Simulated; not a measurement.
# YCo2B2: structure and electronic properties, part 3 of 4

Aim: for YCo2B2, relax cell and atoms and see whether it has a gap, which orbitals make up the states near it and how charge is shared.

DFT r2SCAN, scalar-relativistic, plane waves, PAW. Earlier steps stand in the parts before.

### 4 Relaxing cell and atoms

input.yaml reads:

```yaml
crystal:
  lattice:
    - [-1.7643594027, 1.7643594027, 4.7195017309]
    - [1.7643594027, -1.7643594027, 4.7195017309]
    - [1.7643594027, 1.7643594027, -4.7195017309]
  atoms:
    - { symbol: "Y", position: [0.0, 0.0, 0.0] }
    - { symbol: Co, position: [0.75, 0.25, 0.5] }
    - { symbol: Co, position: [0.25, 0.75, 0.5] }
    - { symbol: B, position: [0.3450898669, 0.3450898669, 0.0] }
    - { symbol: B, position: [0.6549101331, 0.6549101331, 0.0] }
basis:
  ecutwfc: 500
kpoints:
  mp_grid: { grid: [14, 14, 14] }
hamiltonian:
  xc: r2scan
scf:
  occupations: { method: gaussian, width: 0.1 }
output:
  forces: true
  stress: true
  eigenvalues: true
  write_density: true
  write_potential: true
  elf: true
  volumetric_format: npy
relax:
  adjacent_minimum: "off"
  f_tol: 0.005
  max_steps: 80
  cell: { stress_tol: 0.05 }
```

The run is started by

```
$ dft run input.yaml --threads 1 --pin off --max-ram 2560MiB --backend cpu --events-out ev --progress --plain --runs-dir out
```

Log:

```text
Warning: RAYON_NUM_THREADS=1 ignored (pool sized by the plan → 1); use --threads N
Engine: dft, aarch64-unknown-linux-gnu
Pseudopotentials: kind: paw
Pseudopotential: Y, paw, valence charge 11, recommended cutoff 500 eV (meta_gga), Y.paw
Pseudopotential: Co, paw, valence charge 17, recommended cutoff 500 eV (meta_gga), Co.paw
Pseudopotential: B, paw, valence charge 3, recommended cutoff 500 eV (meta_gga), B.paw
Functional definition: r2SCAN
  parameter k0 = 0.174
  parameter k1 = 0.065
  parameter a1 = 4.9479
  exchange = r2scan_x(k0 = k0, k1 = k1, a1 = a1)
  correlation = r2scan_c
Crystal: 5 atoms, lattice volume = 58.767 Å³
Basis set: ecut = 500 eV, 1525 PW (Γ), exchange–correlation on 160×160×160 points (64 copies of the dense FFT grid, shifted against one another)
Bands: 31, of which v1, the nominal top of the filled ones, is band 26 counted from 1 (25 counted from 0)
Symmetry: 16 space group operations
Space group: I4/mmm (ITA 139), of the structure as read, at distance tolerance 3.9e-5 Å
k-points: 244 of 2744
Non-local potential: Y, projectors of the file, l = 0: 3, l = 1: 2, l = 2: 2, l = 3: 1
Non-local potential: Co, projectors of the file, l = 0: 3, l = 1: 2, l = 2: 3, l = 3: 1
Non-local potential: B, projectors of the file, l = 0: 2, l = 1: 2, l = 2: 1
PAW form: soft (Blöchl's): semilocal exchange-correlation on the pseudo side does not see the compensation charge
PAW frozen core: Y, regenerated for the run's functional (the file was generated under x = pbe(κ = 0.804, μ = 0.2195149727645171), c = pbe(β = 0.06672455060314922))
PAW frozen core: Co, regenerated for the run's functional (the file was generated under x = pbe(κ = 0.804, μ = 0.2195149727645171), c = pbe(β = 0.06672455060314922))
PAW frozen core: B, regenerated for the run's functional (the file was generated under x = pbe(κ = 0.804, μ = 0.2195149727645171), c = pbe(β = 0.06672455060314922))
PAW one-centre angular grid: Y, 590 points (default); XC on 160 Gauss nodes
PAW one-centre angular grid: Co, 590 points (default); XC on 160 Gauss nodes
PAW one-centre angular grid: B, 302 points (default); XC on 160 Gauss nodes
Initial density: superposition of atomic densities (neutral atoms: chi_scale 0, normalization atom), corrected by the library's trained network
Initial wavefunctions: pseudopotential atomic-orbital guess
Functional: x = r2scan, c = r2scan; τ floored in thin density (d = 2e-4 eV/Å³)
SCF iter   1: F=—  HF=-14438.484859 eV  |F-HF|=—  |Δ(HF+E_count)|=         —  Δρ=2.86e-2  dr2=4.60e-1  dr2_τ=2.42e-1  ethr=1.77e-3  ⟨swp⟩=5.2  Hψ=29136  notcnv=0
preconditioner: auto → Kerker (q_TF=auto, 2.665 Å⁻¹)  [metal: Δε(μ)=0.015 eV  Ē_g=9.711 eV  σ=0.100 eV  W_gap=0.08  n_scr=16 (ndim 8)  ℏωp=27.8 eV  f_vac=0.000  D(μ)=1.28/eV (n_scr^D=10)]
SCF iter   2: F=—  HF=-14438.634946 eV  |F-HF|=—  |Δ(HF+E_count)|=   1.50e-1  Δρ=2.73e-2  dr2=2.49e-1  dr2_τ=3.71e-3  ethr=9.01e-4  ⟨swp⟩=2.2  Hψ=14022  notcnv=0  defer=234
SCF iter   3: F=—  HF=-14438.605780 eV  |F-HF|=—  |Δ(HF+E_count)|=   2.92e-2  Δρ=9.07e-3  dr2=7.10e-2  dr2_τ=2.67e-4  ethr=4.87e-4  ⟨swp⟩=2.0  Hψ=11171  notcnv=0  defer=234
SCF iter   4: F=—  HF=-14438.599600 eV  |F-HF|=—  |Δ(HF+E_count)|=   6.18e-3  Δρ=3.42e-3  dr2=5.58e-3  dr2_τ=1.95e-4  ethr=1.39e-4  ⟨swp⟩=1.6  Hψ=8857  notcnv=0  defer=232
SCF iter   5: F=—  HF=-14438.600151 eV  |F-HF|=—  |Δ(HF+E_count)|=   5.51e-4  Δρ=1.16e-3  dr2=1.79e-3  dr2_τ=7.24e-5  ethr=1.09e-5  ⟨swp⟩=2.2  Hψ=11787  notcnv=0  defer=228
SCF iter   6: F=—  HF=-14438.600091 eV  |F-HF|=—  |Δ(HF+E_count)|=   6.01e-5  Δρ=1.31e-3  dr2=1.04e-3  dr2_τ=8.45e-6  ethr=3.52e-6  ⟨swp⟩=2.0  Hψ=10547  notcnv=0  defer=228
SCF iter   7: F=—  HF=-14438.600059 eV  |F-HF|=—  |Δ(HF+E_count)|=   3.14e-5  Δρ=5.23e-4  dr2=1.38e-4  dr2_τ=2.19e-6  ethr=2.04e-6  ⟨swp⟩=1.3  Hψ=7824  notcnv=0  defer=225
SCF iter   8: F=—  HF=-14438.600060 eV  |F-HF|=—  |Δ(HF+E_count)|=   4.63e-7  Δρ=1.04e-4  dr2=4.31e-6  dr2_τ=3.12e-8  ethr=2.71e-7  ⟨swp⟩=2.0  Hψ=8833  notcnv=0  defer=224
SCF iter   9: F=—  HF=-14438.600052 eV  |F-HF|=—  |Δ(HF+E_count)|=   8.28e-6  Δρ=9.17e-6  dr2=3.39e-8  dr2_τ=8.34e-9  ethr=1.96e-10  ⟨swp⟩=11.9  Hψ=54955  notcnv=0
SCF iter  10: F=-14438.600052 eV  HF=-14438.600052 eV  |F-HF|=2.40e-8  |Δ(HF+E_count)|=   1.94e-8  Δρ=8.91e-6  dr2=3.19e-8  dr2_τ=8.43e-10  ethr=6.64e-11  ⟨swp⟩=6.0  Hψ=45728  notcnv=0
SCF 1 converged in 10 iterations: F = -14438.600052 eV  dr2 = 3.19e-8
relax step   1: F+E_penalty+E_count = -14438.60005156 eV  Δ(F+E_penalty+E_count) = +0.000e0 eV  max|allowed force component| = 3.086e-3 eV/Å  Δτ_max = 0.0000 Å  P = +0.059 GPa  Ω = 58.767 Å³  (10 SCF iters, dr2 threshold 1.00e-7 eV, accepted)
Crystal: 5 atoms, lattice volume = 58.667 Å³
Basis set: ecut = 500 eV, 1517 PW (Γ), exchange–correlation on 160×160×160 points (64 copies of the dense FFT grid, shifted against one another)
Initial density: handed on by an earlier stage of this run
Initial wavefunctions: those handed on with the density
iter 1 solved again at ethr=1.40e-7 eV; its pass at ethr=3.10e-3 eV (dr2=7.15e-5 eV) is discarded
SCF iter   1: F=—  HF=-14438.599696 eV  |F-HF|=—  |Δ(HF+E_count)|=         —  Δρ=4.93e-4  dr2=8.67e-5  dr2_τ=7.89e-4  ethr=1.40e-7  ⟨swp⟩=3.1  Hψ=41106  notcnv=0
preconditioner: auto → Kerker (q_TF=auto, 2.665 Å⁻¹)  [metal: Δε(μ)=0.009 eV  Ē_g=9.676 eV  σ=0.100 eV  W_gap=0.05  n_scr=14 (ndim 8)  ℏωp=27.8 eV  f_vac=0.000  D(μ)=1.40/eV (n_scr^D=10)]
SCF iter   2: F=—  HF=-14438.600201 eV  |F-HF|=—  |Δ(HF+E_count)|=   5.05e-4  Δρ=4.18e-4  dr2=8.39e-5  dr2_τ=5.82e-7  ethr=1.40e-7  ⟨swp⟩=2.0  Hψ=13827  notcnv=0
SCF iter   3: F=—  HF=-14438.600198 eV  |F-HF|=—  |Δ(HF+E_count)|=   3.60e-6  Δρ=2.72e-4  dr2=2.74e-5  dr2_τ=4.61e-7  ethr=1.40e-7  ⟨swp⟩=2.0  Hψ=10143  notcnv=0
SCF iter   4: F=—  HF=-14438.600195 eV  |F-HF|=—  |Δ(HF+E_count)|=   2.47e-6  Δρ=8.95e-5  dr2=4.70e-6  dr2_τ=1.76e-7  ethr=5.38e-8  ⟨swp⟩=1.8  Hψ=8939  notcnv=0
SCF iter   5: F=—  HF=-14438.600194 eV  |F-HF|=—  |Δ(HF+E_count)|=   6.46e-7  Δρ=2.43e-5  dr2=6.70e-7  dr2_τ=1.87e-8  ethr=9.22e-9  ⟨swp⟩=2.3  Hψ=10720  notcnv=0
SCF iter   6: F=—  HF=-14438.600194 eV  |F-HF|=—  |Δ(HF+E_count)|=   3.70e-8  Δρ=2.80e-5  dr2=3.22e-7  dr2_τ=3.90e-9  ethr=1.31e-9  ⟨swp⟩=2.1  Hψ=10199  notcnv=0
SCF iter   7: F=-14438.600194 eV  HF=-14438.600194 eV  |F-HF|=4.64e-10  |Δ(HF+E_count)|=   1.01e-8  Δρ=1.93e-6  dr2=2.62e-9  dr2_τ=1.52e-10  ethr=3.48e-10  ⟨swp⟩=8.0  Hψ=45442  notcnv=0
the search or the solves at the SCF's close seem to have found levels that the self-consistency loop had missed (the run counts 1). By its estimate they hold under 1e-12 electrons; where the run keeps them, the occupations were computed again with them
SCF 2 converged in 7 iterations: F = -14438.600194 eV  dr2 = 2.62e-9
relax step   2: F+E_penalty+E_count = -14438.60019434 eV  Δ(F+E_penalty+E_count) = -1.428e-4 eV  max|allowed force component| = 2.007e-3 eV/Å  Δτ_max = 0.0012 Å  P = +0.234 GPa  Ω = 58.667 Å³  energy of the carried Pulay correction = +5.747e-5 eV  (7 SCF iters, dr2 threshold 1.78e-7 eV, accepted)
Crystal: 5 atoms, lattice volume = 58.756 Å³
iter 1 solved again at ethr=2.54e-7 eV; its pass at ethr=3.10e-3 eV (dr2=1.29e-4 eV) is discarded
SCF iter   1: F=—  HF=-14438.600069 eV  |F-HF|=—  |Δ(HF+E_count)|=         —  Δρ=5.39e-4  dr2=1.29e-4  dr2_τ=1.88e-4  ethr=2.54e-7  ⟨swp⟩=2.0  Hψ=36616  notcnv=0
preconditioner: auto → Kerker (q_TF=auto, 2.665 Å⁻¹)  [metal: Δε(μ)=0.009 eV  Ē_g=9.669 eV  σ=0.100 eV  W_gap=0.05  n_scr=14 (ndim 8)  ℏωp=27.8 eV  f_vac=0.000  D(μ)=1.40/eV (n_scr^D=10)]
SCF iter   2: F=—  HF=-14438.600240 eV  |F-HF|=—  |Δ(HF+E_count)|=   1.71e-4  Δρ=8.18e-4  dr2=2.58e-4  dr2_τ=1.74e-6  ethr=2.52e-7  ⟨swp⟩=2.0  Hψ=13794  notcnv=0
SCF iter   3: F=—  HF=-14438.600215 eV  |F-HF|=—  |Δ(HF+E_count)|=   2.57e-5  Δρ=9.58e-5  dr2=3.67e-6  dr2_τ=1.18e-7  ethr=2.52e-7  ⟨swp⟩=2.0  Hψ=10074  notcnv=0
SCF iter   4: F=—  HF=-14438.600215 eV  |F-HF|=—  |Δ(HF+E_count)|=   3.82e-7  Δρ=5.87e-5  dr2=2.19e-6  dr2_τ=9.89e-8  ethr=7.19e-9  ⟨swp⟩=2.0  Hψ=13795  notcnv=0
SCF iter   5: F=—  HF=-14438.600215 eV  |F-HF|=—  |Δ(HF+E_count)|=   2.86e-8  Δρ=5.31e-5  dr2=1.62e-6  dr2_τ=9.33e-9  ethr=4.30e-9  ⟨swp⟩=1.0  Hψ=7564  notcnv=0
SCF iter   6: F=-14438.600215 eV  HF=-14438.600215 eV  |F-HF|=3.72e-8  |Δ(HF+E_count)|=   1.34e-7  Δρ=1.70e-5  dr2=9.04e-8  dr2_τ=2.46e-9  ethr=3.40e-10  ⟨swp⟩=7.5  Hψ=50038  notcnv=0
SCF 3 converged in 6 iterations: F = -14438.600215 eV  dr2 = 9.04e-8
relax step   3: F+E_penalty+E_count = -14438.60021507 eV  Δ(F+E_penalty+E_count) = -2.073e-5 eV  max|allowed force component| = 1.089e-3 eV/Å  Δτ_max = 0.0012 Å  P = +0.014 GPa  Ω = 58.756 Å³  energy of the carried Pulay correction = +1.033e-5 eV  (6 SCF iters, dr2 threshold 1.74e-7 eV, accepted)
Initial wavefunctions: pseudopotential atomic-orbital guess (no wavefunctions were taken with the density)
iter 1 solved again at ethr=1.46e-7 eV; its pass at ethr=3.10e-3 eV (dr2=7.46e-5 eV) is discarded
SCF iter   1: F=—  HF=-14438.600206 eV  |F-HF|=—  |Δ(HF+E_count)|=         —  Δρ=1.81e-5  dr2=9.46e-8  dr2_τ=1.39e-8  ethr=1.46e-7  ⟨swp⟩=4.0  Hψ=48971  notcnv=0
preconditioner: auto → Kerker (q_TF=auto, 2.665 Å⁻¹)  [metal: Δε(μ)=0.010 eV  Ē_g=9.670 eV  σ=0.100 eV  W_gap=0.05  n_scr=14 (ndim 8)  ℏωp=27.8 eV  f_vac=0.000  D(μ)=1.41/eV (n_scr^D=10)]
SCF iter   2: F=—  HF=-14438.600203 eV  |F-HF|=—  |Δ(HF+E_count)|=   3.71e-6  Δρ=1.33e-5  dr2=1.02e-7  dr2_τ=1.36e-9  ethr=1.86e-10  ⟨swp⟩=2.5  Hψ=14072  notcnv=0
SCF iter   3: F=—  HF=-14438.600203 eV  |F-HF|=—  |Δ(HF+E_count)|=   1.01e-8  Δρ=7.93e-6  dr2=2.14e-8  dr2_τ=9.21e-10  ethr=1.86e-10  ⟨swp⟩=2.0  Hψ=10039  notcnv=0
SCF iter   4: F=—  HF=-14438.600203 eV  |F-HF|=—  |Δ(HF+E_count)|=   2.44e-9  Δρ=2.03e-6  dr2=2.39e-9  dr2_τ=9.25e-11  ethr=4.19e-11  ⟨swp⟩=2.3  Hψ=10575  notcnv=0
SCF iter   5: F=—  HF=-14438.600203 eV  |F-HF|=—  |Δ(HF+E_count)|=  2.51e-10  Δρ=2.27e-6  dr2=3.24e-9  dr2_τ=2.63e-11  ethr=4.69e-12  ⟨swp⟩=2.0  Hψ=10609  notcnv=0
SCF iter   6: F=—  HF=-14438.600203 eV  |F-HF|=—  |Δ(HF+E_count)|=  1.27e-10  Δρ=5.81e-7  dr2=3.24e-10  dr2_τ=1.97e-11  ethr=4.69e-12  ⟨swp⟩=1.2  Hψ=7624  notcnv=0
SCF iter   7: F=-14438.600203 eV  HF=-14438.600203 eV  |F-HF|=2.36e-11  |Δ(HF+E_count)|=  1.82e-12  Δρ=1.64e-7  dr2=3.20e-11  dr2_τ=4.03e-13  ethr=1.00e-12  ⟨swp⟩=5.0  Hψ=36910  notcnv=0
SCF 4 converged in 7 iterations: F = -14438.600203 eV  dr2 = 3.20e-11
relax step   4: F+E_penalty+E_count = -14438.60020263 eV  Δ(F+E_penalty+E_count) = +1.244e-5 eV  max|allowed force component| = 1.073e-3 eV/Å  Δτ_max = 0.0000 Å  P = +0.013 GPa  Ω = 58.756 Å³  stress off target by 1.58e-2 GPa  SCF on the basis re-selected at this cell (its energy is not comparable with the rows above)  (7 SCF iters)
basis re-selected at this cell: Δ(F+E_penalty+E_count) = +1.244e-5 eV, ΔP = -0.001 GPa vs the last step (what re-selecting the basis moved, of the pressure what is left beyond the Pulay correction that the steps carried, after the strain that the cell walked since its last selection, with what the two solves' SCF thresholds leave and, on support functions, any second-order correction that the steps lacked; it is no measure of the basis error at this ecutwfc). This SCF's stress stands 1.58e-2 GPa from its target on what of the cell is left free (relax.cell.stress_tol is 5.00e-2 GPa) and its largest allowed force component is 1.07e-3 eV/Å (relax.f_tol is 5.00e-3 eV/Å): within both
SCF converged after 7 iterations
Free energy (F): -14438.600203 eV
Harris-Foulkes:  -14438.600203 eV  (|F-HF|=2.36e-11)
Internal energy: -14438.593175 eV  (E = F + TS)
E sigma→0 (E₀):  -14438.596689 eV
Entropy (-TS):   -0.007028 eV (-1.406 meV/atom)
Fermi energy:    14.658542 eV
--- Per-component energies (eV) ---
  E_band       = -692.937655
  E_kinetic    = 1319.842062
  E_local      = -8515.180904  (includes V_loc(G=0)·N_el)
  E_nonlocal   = 978.895053
  E_hartree    = 3658.711997
  E_xc         = -550.702389
  E_vxc        = -771.599948  (∫ρ·V_xc dr)
  E_paw        = -6047.390329  (= ΣΔE_a)
  E_vpaw       = -1068.429396  (= ΣTr[D̂ρ^β])
  E_aug_tail   = 0.000065  (compensation charges beyond the density's cutoff)
  E_vtau       = 46.110911  (kinetic-family band-sum trace: ∫τ·v_τ [+ j·A + Jᵃ·Aᵃ] dr)
  E_ewald      = -5281.987480
  E_core_change = -0.781250  (= ΣΔE_core)
  E_smearing   = -0.007028  (= −TS)
  E_closure    = 0.000000  (closes the sum)
  Σ components = -14438.600203   (vs F -14438.600203, Δ=0.00e0)
--- Forces (eV/Å), atoms counted from 1 ---
  atom   1  Y      0.00000000     0.00000000     0.00000000
  atom   2  Co     0.00000000     0.00000000     0.00000000
  atom   3  Co     0.00000000     0.00000000     0.00000000
  atom   4  B     -0.00000000     0.00000000     0.00107299
  atom   5  B      0.00000000     0.00000000    -0.00107299
  max |Σ_I F_I| component: 1.04e-17 eV/Å
--- Stress (GPa, compression-positive) ---
        0.015754       0.000000       0.000000
        0.000000       0.015754       0.000000
        0.000000       0.000000       0.006667
  P = ⅓ Tr σ = 0.0127 GPa (0.127 kbar)
--- Band table (eV; the first three rows and the last of 244) ---
  k-point 0: bands = ["-83.9369", "-83.9003", "-45.9237", "-45.9237", "-45.7600", "-45.7600", "-45.6088", "-45.5700", "-29.0577", "-8.4315", "-8.3094", "-8.3094", "3.4437", "7.3512", "9.2331", "10.8571", "10.8571", "11.1765", "11.6137", "12.3594", "12.3594", "13.4855", "13.9272", "14.1591", "14.1591", "14.3410", "14.8098", "15.0324", "19.4956", "19.4956", "19.7371"]
  k-point 1: bands = ["-83.9360", "-83.9012", "-45.9249", "-45.9148", "-45.7693", "-45.7592", "-45.6078", "-45.5709", "-29.0548", "-8.4266", "-8.3302", "-8.3257", "3.5766", "7.3632", "9.3567", "10.7066", "10.9083", "11.2846", "11.4898", "12.1262", "12.5391", "13.4203", "13.8447", "13.9740", "14.1140", "14.3843", "14.8708", "15.2127", "18.4501", "19.5912", "20.3906"]
  k-point 2: bands = ["-83.9335", "-83.9037", "-45.9281", "-45.8898", "-45.7954", "-45.7568", "-45.6051", "-45.5736", "-29.0468", "-8.4129", "-8.3857", "-8.3711", "3.9619", "7.4007", "9.6611", "10.4503", "11.0567", "11.3403", "11.4607", "11.4696", "12.8046", "13.3140", "13.6338", "13.7223", "13.9915", "14.4696", "15.0344", "15.4400", "17.2871", "19.8197", "20.2058"]
  k-point 243: bands = ["-83.9369", "-83.9003", "-45.9237", "-45.9237", "-45.7600", "-45.7600", "-45.6089", "-45.5699", "-29.0561", "-8.4782", "-8.3081", "-8.3081", "4.3442", "6.2505", "9.0480", "10.6007", "10.6007", "11.1961", "11.4955", "12.3840", "12.3840", "12.5619", "13.9294", "14.9170", "14.9170", "15.0324", "16.0141", "16.2842", "18.5153", "18.9219", "18.9219"]
--- Relaxed structure (3 steps of the walk, 3 accepted, 1 SCFs on fresh bases) ---
  F+E_penalty+E_count = -14438.60020263 eV   max|allowed force component| = 1.073e-3 eV/Å   (the final SCF, on the basis selected at the relaxed cell)
  cell:  # Å, volume = 58.7560 Å³
    - [-1.7657592737547914, 1.7657592737547914, 4.7111765242710835]
    - [1.7657592737547914, -1.7657592737547914, 4.7111765242710835]
    - [1.7657592737547914, 1.7657592737547914, -4.7111765242710835]
  atoms:
    - { symbol: Y, position: [2.4539109131184325e-35, 2.868581349783537e-35, 5.322492262901969e-35] }
    - { symbol: Co, position: [0.75, 0.25000000000000006, 0.5] }
    - { symbol: Co, position: [0.25000000000000006, 0.75, 0.5] }
    - { symbol: B, position: [0.3450822226353894, 0.3450822226353894, -1.8409661802587024e-35] }
    - { symbol: B, position: [0.6549177773646105, 0.6549177773646105, -4.7649790537095554e-36] }
```

Run time: 4.6 min. Hardware: 1 thread of Arm Neoverse V2, shared host; peak memory 0.98 GiB.

Relaxation path:

| step | E - E(step 1) (eV/cell) | largest force component (eV/Å) | pressure (GPa) | volume (Å³) |
| --- | --- | --- | --- | --- |
| 1 | 0.0000 | 0.0031 | 0.06 | 58.77 |
| 2 | -0.0001 | 0.0020 | 0.23 | 58.67 |
| 3 | -0.0002 | 0.0011 | 0.01 | 58.76 |
| 4 | -0.0002 | 0.0011 | 0.01 | 58.76 |

Step 1 is the start. Step 4 repeats the geometry before it on a plane-wave basis chosen anew for that cell, so its energy need not be comparable with the rows above.

Lengths and angles in the start's conventional setting:

|  | before | after | change |
| --- | --- | --- | --- |
| a (Å) | 3.529 | 3.532 | +0.1 % |
| b (Å) | 3.529 | 3.532 | +0.1 % |
| c (Å) | 9.439 | 9.422 | -0.2 % |
| volume (Å³/atom) | 11.75 | 11.75 | 0.0 % |
| shortest distance (Å) | 1.980 | 1.980 | 0.0 % |
| space group (0.01 Å) | I4/mmm | I4/mmm | same |

Forces and stress were held to the start's 16 operations: a distortion of lower symmetry was not tested.

Axes a, b and c in the maps are those of this run's conventional cell (a, b, c = 3.532, 3.532, 9.422 Å).

Density in a lattice plane of the grid's cell (edges 3.53 and 9.42 Å, at 0.000 of the third edge), which holds Y and Co and B.

Ten even steps from ' ' (0.08 e/Å³) to '@' (50.78 e/Å³):
```
                
                
                
        ::      
      ::@@::    
        ::      
                
                
                
                
                
                
                
        ::      
      ::@@::    
        ::      
                
                
                
                
```
Columns run along the first of these edges and rows up along the second, over one cell in 8 and 20 even steps from the bottom left corner. Atoms in the plane (fractional): Y at (0.00, 0.00), Co at (0.50, 0.75), Co at (0.50, 0.25), B at (0.00, 0.35), B at (0.00, 0.65).

ELF in the same plane.

Ten even steps from ' ' (0.00) to '@' (0.98):
```
%%%%==  ..  ==%%
++--..::--::..--
  ..............
--::..--**--..::
++==::##@@##::==
::++----**----++
  --**::..::**--
--****==--==****
****==::..::==**
++==::..  ..::==
****==::..::==**
--****==--==****
  --**::..::**--
::++----**----++
++==::##@@##::==
--::..--**--..::
  ..............
++--..::--::..--
%%%%==  ..  ==%%
--%%**      **%%
```
Columns run along the first of these edges and rows up along the second, over one cell in 8 and 20 even steps from the bottom left corner. Atoms in the plane (fractional): Y at (0.00, 0.00), Co at (0.50, 0.75), Co at (0.50, 0.25), B at (0.00, 0.35), B at (0.00, 0.65).

Both are smooth fields of the valence electrons: close to the nuclei they are not physical.

Outside the cores ELF peaks at 0.73 beside B, off the lines to its neighbours, 0.8 Å from B; 0.68 in the shell around B, 0.9 Å from B.

[end of part 3 of 4]
